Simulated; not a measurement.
Debugging a point defect in a supercell of SnTe, space group Fm-3m (unnamed code through its Python package).

The script, `snte_defect.py`:
```python
'''Point defect (vacancy) in SnTe.'''

import logging
import sys

import dft as az
import numpy as np

logging.basicConfig(stream=sys.stdout, format='%(name)s: %(message)s')
log = logging.getLogger('snte')
log.setLevel(logging.INFO)

lattice = az.Lattice.of(
    (0.0, 3.15085, 3.15085),
    (3.15085, 0.0, 3.15085),
    (3.15085, 3.15085, 0.0),
)
sites = [
    ('Sn', (0.0, 0.0, 0.0)),
    ('Te', (0.5, 0.5, 0.5)),
]
crystal = az.Crystal(lattice=lattice)
for symbol, position in sites:
    crystal = crystal.atom(symbol, position)
host = crystal.supercell(2, 2, 2)
defective = host.vacancy('Sn', at=(0.0, 0.0, 0.0))

def prepare(structure):
    return (
        structure
        .pseudopotentials('paw')
        .functional('pbesol')
        .basis(470)
        .kpoints(2, 2, 2, center='gamma')
        .occupations('gaussian', width=0.05)
        .band_table()
    )


# the dielectric constant is a typed guess; take it from a response run in earnest
perfect = prepare(host).run(threads=1).report
model = (
    prepare(defective)
    .charge(-2)
    .charged_corrections(epsilon=5.0)
    .forces()
)
done = model.run(threads=1)
data = done.report

n_host, n_defect = len(perfect['lattice']['sites']), len(data['lattice']['sites'])
log.info(f'perfect cell: {n_host} atoms, F = {perfect["free_energy_ev"]:.4f} eV')
log.info(f'defect cell:  {n_defect} atoms, F = {data["free_energy_ev"]:.4f} eV')
# chemical potentials are still to be added to this difference
log.info(f'difference {data["free_energy_ev"] - perfect["free_energy_ev"]:.4f} eV (no chemical potentials)')
log.info(f'point-charge correction {done.charged_corrections().monopole_ev:.3f} eV at charge {-2:+d}')

pull = np.linalg.norm(data['forces_ev_ang'], axis=1)
for atom in np.argsort(-pull)[:5]:
    log.info(f'force on {done.lattice.sites[atom].symbol}{atom}: {pull[atom]:.3f} eV/A')

for label, run in (('perfect', perfect), ('defect', data)):
    levels, filled = np.array(run['eigenvalues_ev'][0]), np.array(run['occupations'][0])
    top = int(np.argmin(np.abs(levels - run['fermi_energy_ev'])))
    window = slice(max(top - 3, 0), top + 4)
    print(label, 'levels near E_F at the first k-point:', ', '.join(f'{e - run["fermi_energy_ev"]:.2f} ({f:.2f})' for e, f in zip(levels[window], filled[window])))
```

Running `python snte_defect.py` prints:
```text
Traceback (most recent call last):
  File "snte_defect.py", line 41, in <module>
    perfect = prepare(host).run(threads=1).report
              ~~~~~~~^^^^^^
  File "snte_defect.py", line 31, in prepare
    .pseudopotentials('paw')
     ^^^^^^^^^^^^^^^^
AttributeError: 'Crystal' object has no attribute 'pseudopotentials'
```

Find the fault and give the corrected script.

The fault: settings are called on the crystal, without .calculation(). The correction:

`snte_defect.py`
```python
'''Point defect (vacancy) in SnTe.'''

import logging
import sys

import dft as az
import numpy as np

logging.basicConfig(stream=sys.stdout, format='%(name)s: %(message)s')
log = logging.getLogger('snte')
log.setLevel(logging.INFO)

lattice = az.Lattice.of(
    (0.0, 3.15085, 3.15085),
    (3.15085, 0.0, 3.15085),
    (3.15085, 3.15085, 0.0),
)
sites = [
    ('Sn', (0.0, 0.0, 0.0)),
    ('Te', (0.5, 0.5, 0.5)),
]
crystal = az.Crystal(lattice=lattice)
for symbol, position in sites:
    crystal = crystal.atom(symbol, position)
host = crystal.supercell(2, 2, 2)
defective = host.vacancy('Sn', at=(0.0, 0.0, 0.0))

def prepare(structure):
    return (
        structure.calculation()
        .pseudopotentials('paw')
        .functional('pbesol')
        .basis(470)
        .kpoints(2, 2, 2, center='gamma')
        .occupations('gaussian', width=0.05)
        .band_table()
    )


# the dielectric constant is a typed guess; take it from a response run in earnest
perfect = prepare(host).run(threads=1).report
model = (
    prepare(defective)
    .charge(-2)
    .charged_corrections(epsilon=5.0)
    .forces()
)
done = model.run(threads=1)
data = done.report

n_host, n_defect = len(perfect['lattice']['sites']), len(data['lattice']['sites'])
log.info(f'perfect cell: {n_host} atoms, F = {perfect["free_energy_ev"]:.4f} eV')
log.info(f'defect cell:  {n_defect} atoms, F = {data["free_energy_ev"]:.4f} eV')
# chemical potentials are still to be added to this difference
log.info(f'difference {data["free_energy_ev"] - perfect["free_energy_ev"]:.4f} eV (no chemical potentials)')
log.info(f'point-charge correction {done.charged_corrections().monopole_ev:.3f} eV at charge {-2:+d}')

pull = np.linalg.norm(data['forces_ev_ang'], axis=1)
for atom in np.argsort(-pull)[:5]:
    log.info(f'force on {done.lattice.sites[atom].symbol}{atom}: {pull[atom]:.3f} eV/A')

for label, run in (('perfect', perfect), ('defect', data)):
    levels, filled = np.array(run['eigenvalues_ev'][0]), np.array(run['occupations'][0])
    top = int(np.argmin(np.abs(levels - run['fermi_energy_ev'])))
    window = slice(max(top - 3, 0), top + 4)
    print(label, 'levels near E_F at the first k-point:', ', '.join(f'{e - run["fermi_energy_ev"]:.2f} ({f:.2f})' for e, f in zip(levels[window], filled[window])))
```

The mended script runs so:

Running `python snte_defect.py` prints:
```text
snte: perfect cell: 16 atoms, F = -102814.8594 eV
snte: defect cell:  15 atoms, F = -96847.4147 eV
snte: difference 5967.4447 eV (no chemical potentials)
snte: point-charge correction 2.095 eV at charge -2
snte: force on Te8: 0.071 eV/A
snte: force on Te6: 0.071 eV/A
snte: force on Te12: 0.071 eV/A
snte: force on Te4: 0.071 eV/A
snte: force on Te10: 0.071 eV/A
perfect levels near E_F at the first k-point: -0.07 (1.95), -0.07 (1.95), -0.07 (1.95), 0.07 (0.05), 0.07 (0.05), 0.07 (0.05), 0.07 (0.05)
defect levels near E_F at the first k-point: -0.21 (2.00), -0.01 (1.32), -0.01 (1.32), -0.01 (1.32), 0.09 (0.02), 0.09 (0.02), 0.09 (0.02)
```

Reading the output:
- Total energies depend on the potentials; only differences at equal settings carry meaning. A total without «per atom» is that of the cell as typed.
- The computed bands are complete only to about 3.7 eV above the Fermi level.
- The gap on the mesh is very small: a semilocal functional closes or nearly closes the gap of many narrow semiconductors.
- Of the deposited cell: the entry's cell lengths or inner coordinates differ somewhat from later room-temperature determinations.
- The difference holds no chemical potentials.
- Each cell's levels count from its own Fermi level and aren't aligned; one k-point can hide that the defect cell is metallic.
- The starting cell is as deposited in a crystallographic database; the results hold for this polymorph, which needn't be the stable one.
- Levels are Kohn-Sham eigenvalues on this mesh, without spin-orbit coupling.
- The supercell is small, so the defect meets its images and the energies aren't those of an isolated defect; a partly filled defect level may also lower its energy by spin or distortion. For a charged cell the difference holds no correction, alignment or term for the electrons' reservoir.
- The whole script took 30 s on 1 thread of Intel(R) Xeon(R) Processor @ 2.30GHz, with other jobs on the host, peak memory 1.1 GiB.
